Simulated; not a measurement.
# C2H3F2NSi: a spread of methods and bases

Aim: run C2H3F2NSi under a spread of inputs, and see what each costs and gives.

Method: the settings change from run to run; program: unnamed code, Gaussian basis.

### 1 The geometry

The structure was relaxed beforehand with PBE0-D4 in a triple-zeta def2 set.

SMILES `C[Si](F)(F)C#N`, 9 atoms, charge 0, spin multiplicity 1.

Atoms are counted from 1 here; the program's logs count them from 0.

Bond lengths: C1–Si2 1.827 Å, C1–H7 1.092 Å, C1–H8 1.092 Å, C1–H9 1.093 Å, Si2–F3 1.579 Å, Si2–F4 1.579 Å, Si2–C5 1.845 Å, C5–N6 1.151 Å. Angles: Si2–C1–H7 110.5°, Si2–C1–H8 110.4°, Si2–C1–H9 110.4°, H7–C1–H8 108.4°, H7–C1–H9 108.5°, H8–C1–H9 108.5°, C1–Si2–F3 112.0°, C1–Si2–F4 112.0°, C1–Si2–C5 112.0°, F3–Si2–F4 107.8°, F3–Si2–C5 106.4°, F4–Si2–C5 106.4°, Si2–C5–N6 176.9°.

### 2 RPA/cc-pVDZ

Set apart from the defaults: high accuracy.

Input file in.yaml:

```yaml
crystal:
  periodic: [false, false, false]
  atoms:
    - {symbol: C, position_ang: [-0.467193, -0.914370, 0.730812]}
    - {symbol: Si, position_ang: [0.507257, 0.026012, -0.496243]}
    - {symbol: F, position_ang: [2.052575, -0.004849, -0.173328]}
    - {symbol: F, position_ang: [0.309371, -0.530535, -1.960599]}
    - {symbol: C, position_ang: [0.021638, 1.805511, -0.545842]}
    - {symbol: N, position_ang: [-0.323444, 2.903376, -0.532375]}
    - {symbol: H, position_ang: [-0.319773, -0.502887, 1.731734]}
    - {symbol: H, position_ang: [-1.531629, -0.865698, 0.491034]}
    - {symbol: H, position_ang: [-0.160302, -1.962861, 0.737708]}
basis:
  gaussian: {orbitals: cc-pVDZ}
hamiltonian: {xc: {name: PBE0}}
correlation: {method: rpa}
accuracy: high
```

Started as:

```bash
> dft run in.yaml --threads 4 --pin off --events-out ev --progress --plain --max-ram 10444MiB
```

The program printed:

```text
Functional definition: PBE0
  name "PBE0"
  cite "Adamo & Barone, J. Chem. Phys. 110, 6158 (1999) doi:10.1063/1.478522"
  cite "Perdew, Burke & Ernzerhof, Phys. Rev. Lett. 77, 3865 (1996) doi:10.1103/PhysRevLett.77.3865"
  parent pbe
  parameter a = 0.25
  parameter kappa = 0.804
  parameter beta = 0.06672455060314922
  exchange = (1 - a)*pbe_x(kappa = kappa, mu = beta*pi^2/3) + a*exact_x
  correlation = pbe_c(beta = beta)
2329 factors; integrals over basis functions are off by at most 1.5e-8 eV
mean field evaluation 1: about -16907.4067 eV, gradient 6.0e1 eV
mean field evaluation 2: about -16907.6787 eV, gradient 5.9e1 eV
mean field evaluation 4: about -16913.3700 eV, gradient 2.6e1 eV
mean field evaluation 8: about -16914.8006 eV, gradient 1.5e0 eV
mean field evaluation 16: about -16914.8049 eV, gradient 6.7e-5 eV
mean field -16914.80488583 eV, -621.6076142878 hartree, gradient 2.2e-8 eV, S^2 0.000000; 0 other end points of the search recorded, 0 dependent functions left out
10 core orbitals not correlated: weight in the atoms' cores, before any rotation towards them, 1.000 or more for the frozen orbitals, at most 0.000 for the correlated occupied ones
reference -16867.47191265 eV, -619.8681596068 hartree; 17, 17 occupied and 76, 76 virtual orbitals, 2329 factors
Total energy: -16900.38201341 eV, -621.0775835023 hartree
```

It took 4.2 s on 4 threads of Arm Neoverse V2, shared host; peak memory 0.43 GiB.

### 3 RPBE/def2-SVP

This run has atoms shaken by 0.08 Å, D3(BJ) with three-body dispersion.

Input file in.yaml:

```yaml
crystal:
  periodic: [false, false, false]
  atoms:
    - {symbol: C, position_ang: [-0.264166, -1.003760, 0.724384]}
    - {symbol: Si, position_ang: [0.553214, 0.003631, -0.558668]}
    - {symbol: F, position_ang: [2.097979, -0.010353, -0.199074]}
    - {symbol: F, position_ang: [0.196097, -0.562076, -1.913778]}
    - {symbol: C, position_ang: [-0.040715, 1.712222, -0.579230]}
    - {symbol: N, position_ang: [-0.363876, 2.948933, -0.567984]}
    - {symbol: H, position_ang: [-0.284987, -0.543332, 1.737905]}
    - {symbol: H, position_ang: [-1.442666, -0.980599, 0.362722]}
    - {symbol: H, position_ang: [-0.126781, -1.971585, 0.694453]}
basis:
  gaussian: {orbitals: def2-SVP}
hamiltonian: {xc: {name: RPBE}, dispersion: d3bjatm}
output: {forces: true}
```

The command is unchanged.

The program printed, cut to the lines that bear on the results:

```text
Functional definition: RPBE
  name "RPBE"
  cite "Hammer, Hansen & Nørskov, Phys. Rev. B 59, 7413 (1999) doi:10.1103/PhysRevB.59.7413"
  cite "Perdew, Burke & Ernzerhof, Phys. Rev. Lett. 77, 3865 (1996) doi:10.1103/PhysRevLett.77.3865"
[...]
1154 factors; their error is unknown
[...]
mean field -16915.17176390 eV, -621.6210968080 hartree, gradient 3.5e-5 eV, S^2 0.000000; 0 other end points of the search recorded, 0 dependent functions left out
[...]
reference -16915.17179355 eV, -621.6210978977 hartree; 27, 27 occupied and 76, 76 virtual orbitals, 1154 factors
Total energy: -16916.25160379 eV, -621.6607801921 hartree
Atom 0 at    -0.264166    -1.003760     0.724384 Å, force    -4.718604     5.966946    -0.378532 eV/Å
Atom 1 at     0.553214     0.003631    -0.558668 Å, force    -0.205609     0.630436     4.839261 eV/Å
Atom 2 at     2.097979    -0.010353    -0.199074 Å, force     1.832190     0.253397    -0.196086 eV/Å
Atom 3 at     0.196097    -0.562076    -1.913778 Å, force    -0.787191    -1.992694    -5.050354 eV/Å
Atom 4 at    -0.040715     1.712222    -0.579230 Å, force    -2.219701     9.366402     0.129215 eV/Å
Atom 5 at    -0.363876     2.948933    -0.567984 Å, force     2.048679    -8.189953    -0.065830 eV/Å
Atom 6 at    -0.284987    -0.543332     1.737905 Å, force     0.242908    -0.315215    -0.195178 eV/Å
Atom 7 at    -1.442666    -0.980599     0.362722 Å, force     2.255015     0.251499     0.801465 eV/Å
Atom 8 at    -0.126781    -1.971585     0.694453 Å, force     1.552312    -5.970819     0.116040 eV/Å
Dipole moment:    -0.081687    -0.550341     0.171355 e Å
```

It took 0.8 s on 4 threads of Arm Neoverse V2, shared host.

Largest force 9.627 eV/Å, dipole 2.80 D.

### 4 PBE0/6-31++G**

Set apart from the defaults: D3(BJ) with three-body dispersion, the search for lower states set to light.

Input file in.yaml:

```yaml
crystal:
  periodic: [false, false, false]
  atoms:
    - {symbol: C, position_ang: [-0.467193, -0.914370, 0.730812]}
    - {symbol: Si, position_ang: [0.507257, 0.026012, -0.496243]}
    - {symbol: F, position_ang: [2.052575, -0.004849, -0.173328]}
    - {symbol: F, position_ang: [0.309371, -0.530535, -1.960599]}
    - {symbol: C, position_ang: [0.021638, 1.805511, -0.545842]}
    - {symbol: N, position_ang: [-0.323444, 2.903376, -0.532375]}
    - {symbol: H, position_ang: [-0.319773, -0.502887, 1.731734]}
    - {symbol: H, position_ang: [-1.531629, -0.865698, 0.491034]}
    - {symbol: H, position_ang: [-0.160302, -1.962861, 0.737708]}
basis:
  gaussian: {orbitals: "6-31++G**"}
hamiltonian: {xc: {name: PBE0}, dispersion: d3bjatm}
scf: {lower_state_search: light}
```

Same command.

The program printed:

```text
Functional definition: PBE0
  name "PBE0"
  cite "Adamo & Barone, J. Chem. Phys. 110, 6158 (1999) doi:10.1063/1.478522"
  cite "Perdew, Burke & Ernzerhof, Phys. Rev. Lett. 77, 3865 (1996) doi:10.1103/PhysRevLett.77.3865"
  parent pbe
  parameter a = 0.25
  parameter kappa = 0.804
  parameter beta = 0.06672455060314922
  exchange = (1 - a)*pbe_x(kappa = kappa, mu = beta*pi^2/3) + a*exact_x
  correlation = pbe_c(beta = beta)
1331 factors; their error is unknown
mean field evaluation 1: about -16905.4166 eV, gradient 6.9e1 eV
mean field evaluation 2: about -16899.3546 eV, gradient 8.7e1 eV
mean field evaluation 4: about -16914.9117 eV, gradient 3.8e0 eV
mean field evaluation 8: about -16914.9956 eV, gradient 2.2e-1 eV
mean field -16914.99572728 eV, -621.6146275815 hartree, gradient 3.2e-5 eV, S^2 0.000000; 0 other end points of the search recorded, 0 dependent functions left out
reference -16914.99578981 eV, -621.6146298797 hartree; 27, 27 occupied and 109, 109 virtual orbitals, 1331 factors
Total energy: -16915.15826114 eV, -621.6206005908 hartree
```

It took 1.1 s on 4 threads of Arm Neoverse V2, shared host; peak memory 0.27 GiB.

### 5 revPBE/ANO-RCC-VTZP

Options: charge +1, multiplicity 2, finite nuclei, D3(BJ) dispersion.

Edit in.yaml of step 4 so:

```diff
@@ -13,4 +13,5 @@
 basis:
-  gaussian: {orbitals: "6-31++G**"}
-hamiltonian: {xc: {name: PBE0}, dispersion: d3bjatm}
-scf: {lower_state_search: light}
+  gaussian: {orbitals: ANO-RCC-VTZP, nuclear_model: gaussian}
+total_charge: 1
+magnetization: {spin_polarized: true, initial_magnetization: 1}
+hamiltonian: {xc: {name: revPBE}, dispersion: d3bj}
```

The command is unchanged.

The program printed, cut to the lines that bear on the results:

```text
Functional definition: revPBE
  name "revPBE"
  cite "Zhang & Yang, Phys. Rev. Lett. 80, 890 (1998) doi:10.1103/PhysRevLett.80.890"
  cite "Perdew, Burke & Ernzerhof, Phys. Rev. Lett. 77, 3865 (1996) doi:10.1103/PhysRevLett.77.3865"
[...]
1591 factors; their error is unknown
[...]
mean field -16939.13054575 eV, -622.5015658014 hartree, gradient 1.4e-5 eV, S^2 0.753639; 8 other end points of the search recorded, 0 dependent functions left out
reference -16939.13061966 eV, -622.5015685173 hartree; 27, 26 occupied and 199, 200 virtual orbitals, 1591 factors
Total energy: -16939.58875882 eV, -622.5184048209 hartree
Relativity: scalar
```

Wall time 14 s (4 threads of Arm Neoverse V2, shared host); peak memory 0.69 GiB.

⟨S²⟩ 0.754.

### 6 wB97X-V/pcseg-2

Set apart from the defaults: relativity set to none.

Edit in.yaml of step 5 so:

```diff
@@ -13,5 +13,3 @@
 basis:
-  gaussian: {orbitals: ANO-RCC-VTZP, nuclear_model: gaussian}
-total_charge: 1
-magnetization: {spin_polarized: true, initial_magnetization: 1}
-hamiltonian: {xc: {name: revPBE}, dispersion: d3bj}
+  gaussian: {orbitals: pcseg-2}
+hamiltonian: {xc: {name: wB97X-V}, pseudopotentials: {relativity: none}}
```

Same command.

The program printed, cut to the lines that bear on the results:

```text
Functional definition: wB97X-V
  name "wB97X-V"
  cite "Mardirossian & Head-Gordon, Phys. Chem. Chem. Phys. 16, 9904 (2014) doi:10.1039/C3CP54374A"
  cite "Becke, J. Chem. Phys. 107, 8554 (1997) doi:10.1063/1.475007"
  cite "Vydrov & Van Voorhis, J. Chem. Phys. 133, 244103 (2010) doi:10.1063/1.3521275"
[...]
      + integral(e_c_pw_opposite_spin*poly(b97_u_opposite, cos0, cos1)) + vv10(b, c)
1196 factors; their error is unknown
270 factors; integrals over basis functions are off by at most 1.1e-5 eV
[...]
mean field -16928.08013340 eV, -622.0954706374 hartree, gradient 6.6e-5 eV, S^2 0.000000; 0 other end points of the search recorded, 0 dependent functions left out
reference -16928.08013127 eV, -622.0954705594 hartree; 27, 27 occupied and 199, 199 virtual orbitals, 1196 factors
Total energy: -16928.08013127 eV, -622.0954705594 hartree
```

Wall time 4.9 s (4 threads of Arm Neoverse V2, shared host); peak memory 0.54 GiB.

### 7 wPBEh/def2-TZVPP

This run has unrestricted orbitals, coordinates scaled by 1.05.

Input file in.yaml:

```yaml
crystal:
  periodic: [false, false, false]
  atoms:
    - {symbol: C, position_ang: [-0.490553, -0.960089, 0.767352]}
    - {symbol: Si, position_ang: [0.532620, 0.027313, -0.521055]}
    - {symbol: F, position_ang: [2.155204, -0.005092, -0.181995]}
    - {symbol: F, position_ang: [0.324840, -0.557062, -2.058629]}
    - {symbol: C, position_ang: [0.022720, 1.895787, -0.573134]}
    - {symbol: N, position_ang: [-0.339616, 3.048544, -0.558994]}
    - {symbol: H, position_ang: [-0.335762, -0.528031, 1.818320]}
    - {symbol: H, position_ang: [-1.608211, -0.908983, 0.515585]}
    - {symbol: H, position_ang: [-0.168317, -2.061004, 0.774593]}
basis:
  gaussian: {orbitals: def2-TZVPP}
magnetization: {spin_polarized: true, initial_magnetization: 0}
hamiltonian: {xc: {name: wPBEh}}
output: {forces: true}
```

Launched as before.

The program printed, cut to the lines that bear on the results:

```text
Functional definition: wPBEh
  name "wPBEh"
  cite "Heyd, Scuseria & Ernzerhof, J. Chem. Phys. 118, 8207 (2003) doi:10.1063/1.1564060"
  cite "Krukau, Vydrov, Izmaylov & Scuseria, J. Chem. Phys. 125, 224106 (2006) doi:10.1063/1.2404663"
  cite "Heyd & Scuseria, J. Chem. Phys. 120, 7274 (2004) doi:10.1063/1.1668634"
  cite "Ernzerhof & Perdew, J. Chem. Phys. 109, 3313 (1998) doi:10.1063/1.476928"
  cite "Perdew, Burke & Ernzerhof, Phys. Rev. Lett. 77, 3865 (1996) doi:10.1103/PhysRevLett.77.3865"
  parent pbe
[...]
1295 factors; their error is unknown
100 factors; integrals over basis functions are off by at most 4.1e-7 eV
[...]
mean field -16919.97369441 eV, -621.7975644995 hartree, gradient 1.1e-5 eV, S^2 0.000000; 0 other end points of the search recorded, 0 dependent functions left out
[...]
reference -16919.97373147 eV, -621.7975658613 hartree; 27, 27 occupied and 212, 212 virtual orbitals, 1295 factors
Total energy: -16919.97373147 eV, -621.7975658613 hartree
Atom 0 at    -0.490553    -0.960089     0.767352 Å, force    -0.082959    -0.112892     0.113756 eV/Å
Atom 1 at     0.532620     0.027313    -0.521055 Å, force     0.696675    -0.229740    -0.610783 eV/Å
Atom 2 at     2.155204    -0.005092    -0.181995 Å, force    -2.427793     0.059224    -0.539959 eV/Å
Atom 3 at     0.324840    -0.557062    -2.058629 Å, force     0.338825     0.893905     2.297141 eV/Å
Atom 4 at     0.022720     1.895787    -0.573134 Å, force    -1.307500     4.073853     0.075245 eV/Å
Atom 5 at    -0.339616     3.048544    -0.558994 Å, force     1.772933    -5.661014    -0.062922 eV/Å
Atom 6 at    -0.335762    -0.528031     1.818320 Å, force    -0.179356    -0.573651    -1.529675 eV/Å
Atom 7 at    -1.608211    -0.908983     0.515585 Å, force     1.613912    -0.037264     0.306822 eV/Å
Atom 8 at    -0.168317    -2.061004     0.774593 Å, force    -0.424735     1.587579    -0.049625 eV/Å
Dipole moment:    -0.200541    -0.687124     0.397673 e Å
```

It took 5.5 s on 4 threads of Arm Neoverse V2, shared host; peak memory 0.81 GiB.

Largest force 5.932 eV/Å, dipole 3.93 D, ⟨S²⟩ 0.000.

### 8 SPW92/aug-cc-pVTZ

Options: charge +1, multiplicity 2.

Input file in.yaml:

```yaml
crystal:
  periodic: [false, false, false]
  atoms:
    - {symbol: C, position_ang: [-0.467193, -0.914370, 0.730812]}
    - {symbol: Si, position_ang: [0.507257, 0.026012, -0.496243]}
    - {symbol: F, position_ang: [2.052575, -0.004849, -0.173328]}
    - {symbol: F, position_ang: [0.309371, -0.530535, -1.960599]}
    - {symbol: C, position_ang: [0.021638, 1.805511, -0.545842]}
    - {symbol: N, position_ang: [-0.323444, 2.903376, -0.532375]}
    - {symbol: H, position_ang: [-0.319773, -0.502887, 1.731734]}
    - {symbol: H, position_ang: [-1.531629, -0.865698, 0.491034]}
    - {symbol: H, position_ang: [-0.160302, -1.962861, 0.737708]}
basis:
  gaussian: {orbitals: aug-cc-pVTZ}
total_charge: 1
magnetization: {spin_polarized: true, initial_magnetization: 1}
hamiltonian: {xc: {name: SPW92}}
output: {forces: true}
```

Launched as before.

The program printed, cut to the lines that bear on the results:

```text
Functional definition: SPW92
  name "SPW92"
  cite "Dirac, Proc. Camb. Phil. Soc. 26, 376 (1930) doi:10.1017/S0305004100016108"
  cite "Slater, Phys. Rev. 81, 385 (1951) doi:10.1103/PhysRev.81.385"
  cite "Perdew & Wang, Phys. Rev. B 45, 13244 (1992) doi:10.1103/PhysRevB.45.13244"
[...]
1537 factors; their error is unknown
[...]
mean field -16822.11874773 eV, -618.2014615374 hartree, gradient 6.7e-6 eV, S^2 0.752354; 8 other end points of the search recorded, 0 dependent functions left out
[...]
reference -16822.11880711 eV, -618.2014637198 hartree; 27, 26 occupied and 322, 323 virtual orbitals, 1537 factors
Total energy: -16822.11880711 eV, -618.2014637198 hartree
Atom 0 at    -0.467193    -0.914370     0.730812 Å, force    -1.137326    -0.645605     1.299674 eV/Å
Atom 1 at     0.507257     0.026012    -0.496243 Å, force     1.593445    -0.210056    -1.492519 eV/Å
Atom 2 at     2.052575    -0.004849    -0.173328 Å, force    -0.465522     0.059024     0.253109 eV/Å
Atom 3 at     0.309371    -0.530535    -1.960599 Å, force    -0.289934     0.112353     0.433687 eV/Å
Atom 4 at     0.021638     1.805511    -0.545842 Å, force    -0.191798    -0.447524     0.318612 eV/Å
Atom 5 at    -0.323444     2.903376    -0.532375 Å, force    -0.103649     0.692644    -0.102646 eV/Å
Atom 6 at    -0.319773    -0.502887     1.731734 Å, force     0.371491     0.520104     0.261160 eV/Å
Atom 7 at    -1.531629    -0.865698     0.491034 Å, force    -0.372254     0.296955    -0.499749 eV/Å
Atom 8 at    -0.160302    -1.962861     0.737708 Å, force     0.595548    -0.377897    -0.471328 eV/Å
Dipole moment:    -0.576048    -0.300842     0.650375 e Å
```

It took 11 s on 4 threads of Arm Neoverse V2, shared host; peak memory 1 GiB.

Largest force 2.193 eV/Å, ⟨S²⟩ 0.752.

### 9 r2SCAN50/def2-mTZVP

This run has atoms shaken by 0.15 Å, D4 dispersion, high accuracy.

Input file in.yaml:

```yaml
crystal:
  periodic: [false, false, false]
  atoms:
    - {symbol: C, position_ang: [-0.549687, -0.665096, 0.798189]}
    - {symbol: Si, position_ang: [0.493243, 0.260178, -0.388105]}
    - {symbol: F, position_ang: [1.896848, -0.068511, -0.310000]}
    - {symbol: F, position_ang: [0.441531, -0.556204, -1.966184]}
    - {symbol: C, position_ang: [0.040887, 1.630385, -0.723769]}
    - {symbol: N, position_ang: [-0.517782, 2.620837, -0.329855]}
    - {symbol: H, position_ang: [-0.379570, -0.434596, 1.428523]}
    - {symbol: H, position_ang: [-1.553486, -0.836688, 0.185514]}
    - {symbol: H, position_ang: [0.030674, -1.866260, 0.813917]}
basis:
  gaussian: {orbitals: def2-mTZVP}
hamiltonian: {xc: {name: r2SCAN50}, dispersion: d4}
accuracy: high
```

The command is unchanged.

The program printed, cut to the lines that bear on the results:

```text
Functional definition: r2SCAN50
  name "r2SCAN50"
  cite "Bursch, Neugebauer, Ehlert & Grimme, J. Chem. Phys. 156, 134105 (2022) doi:10.1063/5.0086040"
  cite "Furness, Kaplan, Ning, Perdew & Sun, J. Phys. Chem. Lett. 11, 8208 (2020) doi:10.1021/acs.jpclett.0c02405"
  cite "Furness, Kaplan, Ning, Perdew & Sun, J. Phys. Chem. Lett. 11, 9248 (2020) doi:10.1021/acs.jpclett.0c03077"
  parent r2scan
[...]
2505 factors; integrals over basis functions are off by at most 1.3e-8 eV
[...]
mean field -16911.93093446 eV, -621.5019985230 hartree, gradient 6.0e-8 eV, S^2 0.000000; 0 other end points of the search recorded, 0 dependent functions left out
reference -16911.93093498 eV, -621.5019985421 hartree; 27, 27 occupied and 99, 99 virtual orbitals, 2505 factors
Total energy: -16911.99503887 eV, -621.5043543166 hartree
```

It took 6 s on 4 threads of Arm Neoverse V2, shared host; peak memory 0.62 GiB.

### 10 RPBE/aug-pcseg-2

Input file in.yaml:

```yaml
crystal:
  periodic: [false, false, false]
  atoms:
    - {symbol: C, position_ang: [-0.467193, -0.914370, 0.730812]}
    - {symbol: Si, position_ang: [0.507257, 0.026012, -0.496243]}
    - {symbol: F, position_ang: [2.052575, -0.004849, -0.173328]}
    - {symbol: F, position_ang: [0.309371, -0.530535, -1.960599]}
    - {symbol: C, position_ang: [0.021638, 1.805511, -0.545842]}
    - {symbol: N, position_ang: [-0.323444, 2.903376, -0.532375]}
    - {symbol: H, position_ang: [-0.319773, -0.502887, 1.731734]}
    - {symbol: H, position_ang: [-1.531629, -0.865698, 0.491034]}
    - {symbol: H, position_ang: [-0.160302, -1.962861, 0.737708]}
basis:
  gaussian: {orbitals: aug-pcseg-2}
hamiltonian: {xc: {name: RPBE}}
output: {forces: true}
```

The command is unchanged.

The program printed, cut to the lines that bear on the results:

```text
Functional definition: RPBE
  name "RPBE"
  cite "Hammer, Hansen & Nørskov, Phys. Rev. B 59, 7413 (1999) doi:10.1103/PhysRevB.59.7413"
  cite "Perdew, Burke & Ernzerhof, Phys. Rev. Lett. 77, 3865 (1996) doi:10.1103/PhysRevLett.77.3865"
[...]
1495 factors; their error is unknown
[...]
mean field -16930.90244007 eV, -622.1991884949 hartree, gradient 5.0e-6 eV, S^2 0.000000; 0 other end points of the search recorded, 0 dependent functions left out
[...]
reference -16930.90250919 eV, -622.1991910347 hartree; 27, 27 occupied and 322, 322 virtual orbitals, 1495 factors
Total energy: -16930.90250919 eV, -622.1991910347 hartree
Atom 0 at    -0.467193    -0.914370     0.730812 Å, force    -0.112361    -0.109785     0.141767 eV/Å
Atom 1 at     0.507257     0.026012    -0.496243 Å, force    -0.441175     0.277616     0.349696 eV/Å
Atom 2 at     2.052575    -0.004849    -0.173328 Å, force     0.993319    -0.029947     0.229587 eV/Å
Atom 3 at     0.309371    -0.530535    -1.960599 Å, force    -0.145801    -0.372976    -0.937636 eV/Å
Atom 4 at     0.021638     1.805511    -0.545842 Å, force     0.481401    -1.505065    -0.027247 eV/Å
Atom 5 at    -0.323444     2.903376    -0.532375 Å, force    -0.600605     1.918851     0.021354 eV/Å
Atom 6 at    -0.319773    -0.502887     1.731734 Å, force     0.014738     0.069017     0.231033 eV/Å
Atom 7 at    -1.531629    -0.865698     0.491034 Å, force    -0.240038    -0.007823    -0.029234 eV/Å
Atom 8 at    -0.160302    -1.962861     0.737708 Å, force     0.050521    -0.239888     0.020680 eV/Å
Dipole moment:    -0.138294    -0.652067     0.326652 e Å
```

Run time: 4.2 s. Hardware: 4 threads of Arm Neoverse V2, shared host; peak memory 0.59 GiB.

Largest force 2.011 eV/Å, dipole 3.57 D.

### 11 The runs in one table

| level | charge | multiplicity | geometry | functions | energy (eV) | time |
| --- | --- | --- | --- | --- | --- | --- |
| RPA/cc-pVDZ | 0 | 1 | relaxed | 103 | -16900.382 | 4.2 s |
| RPBE/def2-SVP | 0 | 1 | shaken | 103 | -16916.252 | 0.8 s |
| PBE0/6-31++G** | 0 | 1 | relaxed | 136 | -16915.158 | 1.1 s |
| revPBE/ANO-RCC-VTZP | 1 | 2 | relaxed | 226 | -16939.589 | 14 s |
| wB97X-V/pcseg-2 | 0 | 1 | relaxed | 226 | -16928.080 | 4.9 s |
| wPBEh/def2-TZVPP | 0 | 1 | scaled | 239 | -16919.974 | 5.5 s |
| SPW92/aug-cc-pVTZ | 1 | 2 | relaxed | 349 | -16822.119 | 11 s |
| r2SCAN50/def2-mTZVP | 0 | 1 | shaken | 126 | -16911.995 | 6 s |
| RPBE/aug-pcseg-2 | 0 | 1 | relaxed | 349 | -16930.903 | 4.2 s |

### 12 What came out

| quantity | value |
| --- | --- |
| runs | 9 |
| quickest | RPBE/def2-SVP, 0.8 s |
| slowest | revPBE/ANO-RCC-VTZP, 14 s |
| spread of total energies, same state and geometry | 30.5 eV |

In words: Run time spans a factor of 18, from RPBE/def2-SVP to revPBE/ANO-RCC-VTZP. The jobs differ in tasks and options as well as level. Total energies at one charge and spin differ by 31 eV between levels, so only differences within one level mean anything. At the PBE0-D4/def2-TZVP geometry and in the same state, runs without warnings or point charges leave forces up to 2.01 eV/Å (RPBE/aug-pcseg-2), against 9.6 eV/Å where the atoms were moved.
